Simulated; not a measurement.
# TiN (doublet): PBE, BLYP, r2SCAN, B97M-V, PBE0, B3LYP, wB97M-V over vertical spin and charge gaps, def2-QZVPP

Aim: run TiN (doublet) with these functionals over vertical spin and charge gaps, and hold them against the top wave-function level at the same points.

Method: def2-QZVPP, all electrons in the functionals; program: unnamed code, Gaussian basis.

Plan: PBE, BLYP, r2SCAN, B97M-V, PBE0, B3LYP, wB97M-V, at charge 0, doublet; charge 0, quartet; charge 1, singlet; charge 1, triplet.

2 further runs of the same task are left out: 2 set aside as unsound or not needed.

### 1 What is computed

The geometry is a PBE0/def2-TZVP stationary point (not a proven minimum).

2 atoms, charge 0, spin multiplicity 2.

Atoms are counted from 1 here; the program's logs count them from 0.

Bond lengths: Ti1–N2 1.543 Å.

No dispersion term is added; B97M-V, wB97M-V hold VV10 nonlocal correlation. B3LYP takes the VWN-RPA correlation.

The geometry shown and the zero of energy belong to the point charge 0, doublet. The yardstick, UCCSD(T), and other wave-function levels (R restricted, U unrestricted, valence and pair active spaces) come from earlier runs.

### 2 PBE, charge 0, doublet

Contents of in.yaml:

```yaml
crystal:
  periodic: [false, false, false]
  atoms:
    - {symbol: Ti, position_ang: [0.000000, 0.000000, 0.000000]}
    - {symbol: N, position_ang: [0.000000, 0.000000, 1.542510]}
basis:
  gaussian: {orbitals: "def2-QZVPP.json"}
magnetization: {spin_polarized: true, initial_magnetization: 1}
hamiltonian: {xc: {name: PBE}}
output: {orbitals: {seedname: orbitals}}
```

The run is started by

```bash
dft run in.yaml --threads 2 --pin off --events-out ev --progress --plain --max-ram 23808MiB --backend cuda --devices 0, --max-vram 18GiB
```

Output, shortened:

```text
Functional definition: PBE
  name "PBE"
  cite "Perdew, Burke & Ernzerhof, Phys. Rev. Lett. 77, 3865 (1996) doi:10.1103/PhysRevLett.77.3865"
  parent pbe
[...]
639 factors; their error is unknown
[...]
mean field -24596.14463653 eV, -903.8916435269 hartree, gradient 2.1e-5 eV, S^2 0.755972; 10 other end points of the search recorded, 0 dependent functions left out
reference -24596.14468030 eV, -903.8916451354 hartree; 15, 14 occupied and 135, 136 virtual orbitals, 639 factors
Total energy: -24596.14468030 eV, -903.8916451354 hartree
```

Run time: 3 s. Hardware: 1 × H100 (card shared with other runs) with 2 threads of AMD EPYC 7R13, shared host; peak host memory 0.8 GiB.

From the report: ⟨S²⟩ of the determinant 0.756 (pure doublet: 0.75).

### 3 PBE, charge 0, quartet

Changes to in.yaml since step 2:

```diff
@@ -7,3 +7,3 @@
   gaussian: {orbitals: "def2-QZVPP.json"}
-magnetization: {spin_polarized: true, initial_magnetization: 1}
+magnetization: {spin_polarized: true, initial_magnetization: 3}
 hamiltonian: {xc: {name: PBE}}
```

Launched as before.

Output, shortened:

```text
Functional definition: PBE
  name "PBE"
  cite "Perdew, Burke & Ernzerhof, Phys. Rev. Lett. 77, 3865 (1996) doi:10.1103/PhysRevLett.77.3865"
  parent pbe
[...]
639 factors; their error is unknown
[...]
mean field -24594.18986985 eV, -903.8198071765 hartree, gradient 1.9e-5 eV, S^2 3.754346; 12 other end points of the search recorded, 0 dependent functions left out
reference -24594.18991390 eV, -903.8198087953 hartree; 16, 13 occupied and 134, 137 virtual orbitals, 639 factors
Total energy: -24594.18991390 eV, -903.8198087953 hartree
```

It took 7 s on 1 × H100 (card shared with other runs) with 2 threads of AMD EPYC 7R13, shared host; peak host memory 0.82 GiB.

From the report: ⟨S²⟩ of the determinant 3.754 (pure quartet: 3.75).

From charge 0, doublet: +45.1 kcal/mol.

### 4 PBE, charge 1, singlet

Changes to in.yaml since step 3:

```diff
@@ -7,3 +7,4 @@
   gaussian: {orbitals: "def2-QZVPP.json"}
-magnetization: {spin_polarized: true, initial_magnetization: 3}
+total_charge: 1
+magnetization: {spin_polarized: true, initial_magnetization: 0}
 hamiltonian: {xc: {name: PBE}}
```

Same command.

Output, shortened:

```text
Functional definition: PBE
  name "PBE"
  cite "Perdew, Burke & Ernzerhof, Phys. Rev. Lett. 77, 3865 (1996) doi:10.1103/PhysRevLett.77.3865"
  parent pbe
[...]
639 factors; their error is unknown
[...]
mean field -24589.38032148 eV, -903.6430595337 hartree, gradient 1.3e-5 eV, S^2 0.000000; 5 other end points of the search recorded, 0 dependent functions left out
reference -24589.38035497 eV, -903.6430607643 hartree; 14, 14 occupied and 136, 136 virtual orbitals, 639 factors
Total energy: -24589.38035497 eV, -903.6430607643 hartree
```

Wall time 11 s (1 × H100 (card shared with other runs) with 2 threads of AMD EPYC 7R13, shared host); peak host memory 0.8 GiB.

From the report: ⟨S²⟩ of the determinant 0.000 (pure singlet: 0.00).

From charge 0, doublet: +156.0 kcal/mol.

### 5 PBE, charge 1, triplet

Changes to in.yaml since step 4:

```diff
@@ -8,3 +8,3 @@
 total_charge: 1
-magnetization: {spin_polarized: true, initial_magnetization: 0}
+magnetization: {spin_polarized: true, initial_magnetization: 2}
 hamiltonian: {xc: {name: PBE}}
```

The command is unchanged.

Output, shortened:

```text
Functional definition: PBE
  name "PBE"
  cite "Perdew, Burke & Ernzerhof, Phys. Rev. Lett. 77, 3865 (1996) doi:10.1103/PhysRevLett.77.3865"
  parent pbe
[...]
639 factors; their error is unknown
[...]
mean field -24587.54036241 eV, -903.5754422852 hartree, gradient 4.0e-5 eV, S^2 2.003267; 7 other end points of the search recorded, 0 dependent functions left out
reference -24587.54039872 eV, -903.5754436196 hartree; 15, 13 occupied and 135, 137 virtual orbitals, 639 factors
Total energy: -24587.54039872 eV, -903.5754436196 hartree
```

Run time: 13 s. Hardware: 1 × H100 (card shared with other runs) with 2 threads of AMD EPYC 7R13, shared host; peak host memory 0.81 GiB.

From the report: ⟨S²⟩ of the determinant 2.003 (pure triplet: 2.00).

From charge 0, doublet: +198.4 kcal/mol.

### 6 BLYP, charge 0, doublet

Contents of in.yaml:

```yaml
crystal:
  periodic: [false, false, false]
  atoms:
    - {symbol: Ti, position_ang: [0.000000, 0.000000, 0.000000]}
    - {symbol: N, position_ang: [0.000000, 0.000000, 1.542510]}
basis:
  gaussian: {orbitals: "def2-QZVPP.json"}
magnetization: {spin_polarized: true, initial_magnetization: 1}
hamiltonian: {xc: {name: BLYP}}
```

The command is unchanged.

Output, shortened:

```text
Functional definition: BLYP
  name "BLYP"
  cite "Becke, Phys. Rev. A 38, 3098 (1988) doi:10.1103/PhysRevA.38.3098"
  cite "Lee, Yang & Parr, Phys. Rev. B 37, 785 (1988) doi:10.1103/PhysRevB.37.785"
[...]
639 factors; their error is unknown
[...]
mean field -24604.45927337 eV, -904.1972007949 hartree, gradient 7.0e-6 eV, S^2 0.753243; 10 other end points of the search recorded, 0 dependent functions left out
reference -24604.45951985 eV, -904.1972098528 hartree; 15, 14 occupied and 135, 136 virtual orbitals, 639 factors
Total energy: -24604.45951985 eV, -904.1972098528 hartree
```

Wall time 4.5 s (1 × H100 (card shared with other runs) with 2 threads of AMD EPYC 7R13, shared host); peak host memory 0.8 GiB.

From the report: ⟨S²⟩ of the determinant 0.753 (pure doublet: 0.75).

### 7 BLYP, charge 0, quartet

Changes to in.yaml since step 6:

```diff
@@ -7,3 +7,3 @@
   gaussian: {orbitals: "def2-QZVPP.json"}
-magnetization: {spin_polarized: true, initial_magnetization: 1}
+magnetization: {spin_polarized: true, initial_magnetization: 3}
 hamiltonian: {xc: {name: BLYP}}
```

Launched as before.

Output, shortened:

```text
Functional definition: BLYP
  name "BLYP"
  cite "Becke, Phys. Rev. A 38, 3098 (1988) doi:10.1103/PhysRevA.38.3098"
  cite "Lee, Yang & Parr, Phys. Rev. B 37, 785 (1988) doi:10.1103/PhysRevB.37.785"
[...]
639 factors; their error is unknown
[...]
mean field -24602.50656601 eV, -904.1254401228 hartree, gradient 1.5e-5 eV, S^2 3.753293; 10 other end points of the search recorded, 0 dependent functions left out
reference -24602.50681546 eV, -904.1254492899 hartree; 16, 13 occupied and 134, 137 virtual orbitals, 639 factors
Total energy: -24602.50681546 eV, -904.1254492899 hartree
```

Wall time 6.5 s (1 × H100 (card shared with other runs) with 2 threads of AMD EPYC 7R13, shared host); peak host memory 0.81 GiB.

From the report: ⟨S²⟩ of the determinant 3.753 (pure quartet: 3.75).

From charge 0, doublet: +45.0 kcal/mol.

### 8 BLYP, charge 1, singlet

Changes to in.yaml since step 7:

```diff
@@ -7,3 +7,4 @@
   gaussian: {orbitals: "def2-QZVPP.json"}
-magnetization: {spin_polarized: true, initial_magnetization: 3}
+total_charge: 1
+magnetization: {spin_polarized: true, initial_magnetization: 0}
 hamiltonian: {xc: {name: BLYP}}
```

Same command.

Output, shortened:

```text
Functional definition: BLYP
  name "BLYP"
  cite "Becke, Phys. Rev. A 38, 3098 (1988) doi:10.1103/PhysRevA.38.3098"
  cite "Lee, Yang & Parr, Phys. Rev. B 37, 785 (1988) doi:10.1103/PhysRevB.37.785"
[...]
639 factors; their error is unknown
[...]
mean field -24597.69788880 eV, -903.9487244949 hartree, gradient 2.1e-5 eV, S^2 0.000000; 5 other end points of the search recorded, 0 dependent functions left out
reference -24597.69814375 eV, -903.9487338640 hartree; 14, 14 occupied and 136, 136 virtual orbitals, 639 factors
Total energy: -24597.69814375 eV, -903.9487338640 hartree
```

Run time: 9 s. Hardware: 1 × H100 (card shared with other runs) with 2 threads of AMD EPYC 7R13, shared host; peak host memory 0.8 GiB.

From the report: ⟨S²⟩ of the determinant 0.000 (pure singlet: 0.00).

From charge 0, doublet: +155.9 kcal/mol.

### 9 BLYP, charge 1, triplet

Changes to in.yaml since step 8:

```diff
@@ -8,3 +8,3 @@
 total_charge: 1
-magnetization: {spin_polarized: true, initial_magnetization: 0}
+magnetization: {spin_polarized: true, initial_magnetization: 2}
 hamiltonian: {xc: {name: BLYP}}
```

Launched as before.

Output, shortened:

```text
Functional definition: BLYP
  name "BLYP"
  cite "Becke, Phys. Rev. A 38, 3098 (1988) doi:10.1103/PhysRevA.38.3098"
  cite "Lee, Yang & Parr, Phys. Rev. B 37, 785 (1988) doi:10.1103/PhysRevB.37.785"
[...]
639 factors; their error is unknown
[...]
mean field -24595.91236932 eV, -903.8831078643 hartree, gradient 9.3e-6 eV, S^2 2.002854; 14 other end points of the search recorded, 0 dependent functions left out
reference -24595.91262728 eV, -903.8831173441 hartree; 15, 13 occupied and 135, 137 virtual orbitals, 639 factors
Total energy: -24595.91262728 eV, -903.8831173441 hartree
```

Wall time 23 s (1 × H100 (card shared with other runs) with 2 threads of AMD EPYC 7R13, shared host); peak host memory 0.81 GiB.

From the report: ⟨S²⟩ of the determinant 2.003 (pure triplet: 2.00).

From charge 0, doublet: +197.1 kcal/mol.

### 10 r2SCAN, charge 0, doublet

Contents of in.yaml:

```yaml
crystal:
  periodic: [false, false, false]
  atoms:
    - {symbol: Ti, position_ang: [0.000000, 0.000000, 0.000000]}
    - {symbol: N, position_ang: [0.000000, 0.000000, 1.542510]}
basis:
  gaussian: {orbitals: "def2-QZVPP.json"}
magnetization: {spin_polarized: true, initial_magnetization: 1}
hamiltonian: {xc: {name: r2SCAN}}
```

Launched as before.

Output, shortened:

```text
Functional definition: r2SCAN
  name "r2SCAN"
  cite "Furness, Kaplan, Ning, Perdew & Sun, J. Phys. Chem. Lett. 11, 8208 (2020) doi:10.1021/acs.jpclett.0c02405"
  cite "Furness, Kaplan, Ning, Perdew & Sun, J. Phys. Chem. Lett. 11, 9248 (2020) doi:10.1021/acs.jpclett.0c03077"
  parent r2scan
[...]
639 factors; their error is unknown
[...]
mean field -24601.76266743 eV, -904.0981023544 hartree, gradient 4.5e-5 eV, S^2 0.762657; 6 other end points of the search recorded, 0 dependent functions left out
reference -24601.76269245 eV, -904.0981032737 hartree; 15, 14 occupied and 135, 136 virtual orbitals, 639 factors
Total energy: -24601.76269245 eV, -904.0981032737 hartree
```

Run time: 6 s. Hardware: 1 × H100 (card shared with other runs) with 2 threads of AMD EPYC 7R13, shared host; peak host memory 0.83 GiB.

From the report: ⟨S²⟩ of the determinant 0.763 (pure doublet: 0.75).

### 11 r2SCAN, charge 0, quartet

Changes to in.yaml since step 10:

```diff
@@ -7,3 +7,3 @@
   gaussian: {orbitals: "def2-QZVPP.json"}
-magnetization: {spin_polarized: true, initial_magnetization: 1}
+magnetization: {spin_polarized: true, initial_magnetization: 3}
 hamiltonian: {xc: {name: r2SCAN}}
```

Same command.

Output, shortened:

```text
Functional definition: r2SCAN
  name "r2SCAN"
  cite "Furness, Kaplan, Ning, Perdew & Sun, J. Phys. Chem. Lett. 11, 8208 (2020) doi:10.1021/acs.jpclett.0c02405"
  cite "Furness, Kaplan, Ning, Perdew & Sun, J. Phys. Chem. Lett. 11, 9248 (2020) doi:10.1021/acs.jpclett.0c03077"
  parent r2scan
[...]
639 factors; their error is unknown
[...]
mean field -24600.25207547 eV, -904.0425891239 hartree, gradient 1.2e-5 eV, S^2 3.758305; 5 other end points of the search recorded, 0 dependent functions left out
reference -24600.25209815 eV, -904.0425899574 hartree; 16, 13 occupied and 134, 137 virtual orbitals, 639 factors
Total energy: -24600.25209815 eV, -904.0425899574 hartree
```

Run time: 3.7 s. Hardware: 1 × H100 (card shared with other runs) with 2 threads of AMD EPYC 7R13, shared host; peak host memory 0.82 GiB.

From the report: ⟨S²⟩ of the determinant 3.758 (pure quartet: 3.75).

From charge 0, doublet: +34.8 kcal/mol.

### 12 r2SCAN, charge 1, singlet

Changes to in.yaml since step 11:

```diff
@@ -7,3 +7,4 @@
   gaussian: {orbitals: "def2-QZVPP.json"}
-magnetization: {spin_polarized: true, initial_magnetization: 3}
+total_charge: 1
+magnetization: {spin_polarized: true, initial_magnetization: 0}
 hamiltonian: {xc: {name: r2SCAN}}
```

Same command.

Output, shortened:

```text
Functional definition: r2SCAN
  name "r2SCAN"
  cite "Furness, Kaplan, Ning, Perdew & Sun, J. Phys. Chem. Lett. 11, 8208 (2020) doi:10.1021/acs.jpclett.0c02405"
  cite "Furness, Kaplan, Ning, Perdew & Sun, J. Phys. Chem. Lett. 11, 9248 (2020) doi:10.1021/acs.jpclett.0c03077"
  parent r2scan
[...]
639 factors; their error is unknown
[...]
mean field -24595.02177201 eV, -903.8503790168 hartree, gradient 4.1e-6 eV, S^2 0.000000; 1 other end points of the search recorded, 0 dependent functions left out
reference -24595.02178378 eV, -903.8503794493 hartree; 14, 14 occupied and 136, 136 virtual orbitals, 639 factors
Total energy: -24595.02178378 eV, -903.8503794493 hartree
```

Run time: 3.5 s. Hardware: 1 × H100 (card shared with other runs) with 2 threads of AMD EPYC 7R13, shared host; peak host memory 0.82 GiB.

From the report: ⟨S²⟩ of the determinant 0.000 (pure singlet: 0.00).

From charge 0, doublet: +155.4 kcal/mol.

### 13 r2SCAN, charge 1, triplet

Changes to in.yaml since step 12:

```diff
@@ -8,3 +8,3 @@
 total_charge: 1
-magnetization: {spin_polarized: true, initial_magnetization: 0}
+magnetization: {spin_polarized: true, initial_magnetization: 2}
 hamiltonian: {xc: {name: r2SCAN}}
```

Same command.

Output, shortened:

```text
Functional definition: r2SCAN
  name "r2SCAN"
  cite "Furness, Kaplan, Ning, Perdew & Sun, J. Phys. Chem. Lett. 11, 8208 (2020) doi:10.1021/acs.jpclett.0c02405"
  cite "Furness, Kaplan, Ning, Perdew & Sun, J. Phys. Chem. Lett. 11, 9248 (2020) doi:10.1021/acs.jpclett.0c03077"
  parent r2scan
[...]
639 factors; their error is unknown
[...]
mean field -24593.59998096 eV, -903.7981291595 hartree, gradient 1.6e-5 eV, S^2 2.007250; 3 other end points of the search recorded, 0 dependent functions left out
reference -24593.59999251 eV, -903.7981295840 hartree; 15, 13 occupied and 135, 137 virtual orbitals, 639 factors
Total energy: -24593.59999251 eV, -903.7981295840 hartree
```

Wall time 6.5 s (1 × H100 (card shared with other runs) with 2 threads of AMD EPYC 7R13, shared host); peak host memory 0.83 GiB.

From the report: ⟨S²⟩ of the determinant 2.007 (pure triplet: 2.00).

From charge 0, doublet: +188.2 kcal/mol.

### 14 B97M-V, charge 0, doublet

Contents of in.yaml:

```yaml
crystal:
  periodic: [false, false, false]
  atoms:
    - {symbol: Ti, position_ang: [0.000000, 0.000000, 0.000000]}
    - {symbol: N, position_ang: [0.000000, 0.000000, 1.542510]}
basis:
  gaussian: {orbitals: "def2-QZVPP.json"}
magnetization: {spin_polarized: true, initial_magnetization: 1}
hamiltonian: {xc: {name: B97M-V}}
```

Same command.

Output, shortened:

```text
Functional definition: B97M-V
  name "B97M-V"
  cite "Mardirossian & Head-Gordon, J. Chem. Phys. 142, 074111 (2015) doi:10.1063/1.4907719"
  cite "Becke, J. Chem. Phys. 107, 8554 (1997) doi:10.1063/1.475007"
  cite "Vydrov & Van Voorhis, J. Chem. Phys. 133, 244103 (2010) doi:10.1063/1.3521275"
  # Of w^i u^j: cxij and so on, Table III.
[...]
  gx(w, u) = cx00 + cx01*u + cx02*u^2 + (cx10 + cx11*u)*w
[...]
  gos(w, u) = cos00 + cos01*u + cos03*u^3 + cos10*w + cos32*w^3*u^2
[...]
      + integral(e_c_pw_mod_opposite_spin*gos(b97_w_opposite, b97_u_opposite)) + vv10(b, c)
639 factors; their error is unknown
[...]
mean field -24597.04844669 eV, -903.9248579375 hartree, gradient 1.2e-6 eV, S^2 0.759785; 9 other end points of the search recorded, 0 dependent functions left out
reference -24597.04850867 eV, -903.9248602153 hartree; 15, 14 occupied and 135, 136 virtual orbitals, 639 factors
Total energy: -24597.04850867 eV, -903.9248602153 hartree
```

Run time: 30 s. Hardware: 1 × H100 (card shared with other runs) with 2 threads of AMD EPYC 7R13, shared host; peak host memory 0.92 GiB.

From the report: ⟨S²⟩ of the determinant 0.760 (pure doublet: 0.75).

### 15 B97M-V, charge 0, quartet

Changes to in.yaml since step 14:

```diff
@@ -7,3 +7,3 @@
   gaussian: {orbitals: "def2-QZVPP.json"}
-magnetization: {spin_polarized: true, initial_magnetization: 1}
+magnetization: {spin_polarized: true, initial_magnetization: 3}
 hamiltonian: {xc: {name: B97M-V}}
```

Same command.

Output, shortened:

```text
Functional definition: B97M-V
  name "B97M-V"
  cite "Mardirossian & Head-Gordon, J. Chem. Phys. 142, 074111 (2015) doi:10.1063/1.4907719"
  cite "Becke, J. Chem. Phys. 107, 8554 (1997) doi:10.1063/1.475007"
  cite "Vydrov & Van Voorhis, J. Chem. Phys. 133, 244103 (2010) doi:10.1063/1.3521275"
  # Of w^i u^j: cxij and so on, Table III.
[...]
  gx(w, u) = cx00 + cx01*u + cx02*u^2 + (cx10 + cx11*u)*w
[...]
  gos(w, u) = cos00 + cos01*u + cos03*u^3 + cos10*w + cos32*w^3*u^2
[...]
      + integral(e_c_pw_mod_opposite_spin*gos(b97_w_opposite, b97_u_opposite)) + vv10(b, c)
639 factors; their error is unknown
[...]
mean field -24595.64770109 eV, -903.8733814863 hartree, gradient 3.2e-5 eV, S^2 3.759243; 4 other end points of the search recorded, 0 dependent functions left out
reference -24595.64776216 eV, -903.8733837305 hartree; 16, 13 occupied and 134, 137 virtual orbitals, 639 factors
Total energy: -24595.64776216 eV, -903.8733837305 hartree
```

Run time: 5.5 s. Hardware: 1 × H100 (card shared with other runs) with 2 threads of AMD EPYC 7R13, shared host; peak host memory 0.9 GiB.

From the report: ⟨S²⟩ of the determinant 3.759 (pure quartet: 3.75).

From charge 0, doublet: +32.3 kcal/mol.

### 16 B97M-V, charge 1, singlet

Changes to in.yaml since step 15:

```diff
@@ -7,3 +7,4 @@
   gaussian: {orbitals: "def2-QZVPP.json"}
-magnetization: {spin_polarized: true, initial_magnetization: 3}
+total_charge: 1
+magnetization: {spin_polarized: true, initial_magnetization: 0}
 hamiltonian: {xc: {name: B97M-V}}
```

Launched as before.

Output, shortened:

```text
Functional definition: B97M-V
  name "B97M-V"
  cite "Mardirossian & Head-Gordon, J. Chem. Phys. 142, 074111 (2015) doi:10.1063/1.4907719"
  cite "Becke, J. Chem. Phys. 107, 8554 (1997) doi:10.1063/1.475007"
  cite "Vydrov & Van Voorhis, J. Chem. Phys. 133, 244103 (2010) doi:10.1063/1.3521275"
  # Of w^i u^j: cxij and so on, Table III.
[...]
  gx(w, u) = cx00 + cx01*u + cx02*u^2 + (cx10 + cx11*u)*w
[...]
  gos(w, u) = cos00 + cos01*u + cos03*u^3 + cos10*w + cos32*w^3*u^2
[...]
      + integral(e_c_pw_mod_opposite_spin*gos(b97_w_opposite, b97_u_opposite)) + vv10(b, c)
639 factors; their error is unknown
[...]
mean field -24590.31137625 eV, -903.6772751654 hartree, gradient 1.9e-5 eV, S^2 0.000000; 1 other end points of the search recorded, 0 dependent functions left out
reference -24590.31142381 eV, -903.6772769132 hartree; 14, 14 occupied and 136, 136 virtual orbitals, 639 factors
Total energy: -24590.31142381 eV, -903.6772769132 hartree
```

Wall time 6 s (1 × H100 (card shared with other runs) with 2 threads of AMD EPYC 7R13, shared host); peak host memory 0.88 GiB.

From the report: ⟨S²⟩ of the determinant 0.000 (pure singlet: 0.00).

From charge 0, doublet: +155.4 kcal/mol.

### 17 B97M-V, charge 1, triplet

Changes to in.yaml since step 16:

```diff
@@ -8,3 +8,3 @@
 total_charge: 1
-magnetization: {spin_polarized: true, initial_magnetization: 0}
+magnetization: {spin_polarized: true, initial_magnetization: 2}
 hamiltonian: {xc: {name: B97M-V}}
```

Launched as before.

Output, shortened:

```text
Functional definition: B97M-V
  name "B97M-V"
  cite "Mardirossian & Head-Gordon, J. Chem. Phys. 142, 074111 (2015) doi:10.1063/1.4907719"
  cite "Becke, J. Chem. Phys. 107, 8554 (1997) doi:10.1063/1.475007"
  cite "Vydrov & Van Voorhis, J. Chem. Phys. 133, 244103 (2010) doi:10.1063/1.3521275"
  # Of w^i u^j: cxij and so on, Table III.
[...]
  gx(w, u) = cx00 + cx01*u + cx02*u^2 + (cx10 + cx11*u)*w
[...]
  gos(w, u) = cos00 + cos01*u + cos03*u^3 + cos10*w + cos32*w^3*u^2
[...]
      + integral(e_c_pw_mod_opposite_spin*gos(b97_w_opposite, b97_u_opposite)) + vv10(b, c)
639 factors; their error is unknown
[...]
mean field -24588.98022431 eV, -903.6283562340 hartree, gradient 2.7e-5 eV, S^2 2.005784; 2 other end points of the search recorded, 0 dependent functions left out
reference -24588.98027218 eV, -903.6283579930 hartree; 15, 13 occupied and 135, 137 virtual orbitals, 639 factors
Total energy: -24588.98027218 eV, -903.6283579930 hartree
```

It took 12 s on 1 × H100 (card shared with other runs) with 2 threads of AMD EPYC 7R13, shared host; peak host memory 0.9 GiB.

From the report: ⟨S²⟩ of the determinant 2.006 (pure triplet: 2.00).

From charge 0, doublet: +186.1 kcal/mol.

(Continued in part 2 of 2.)
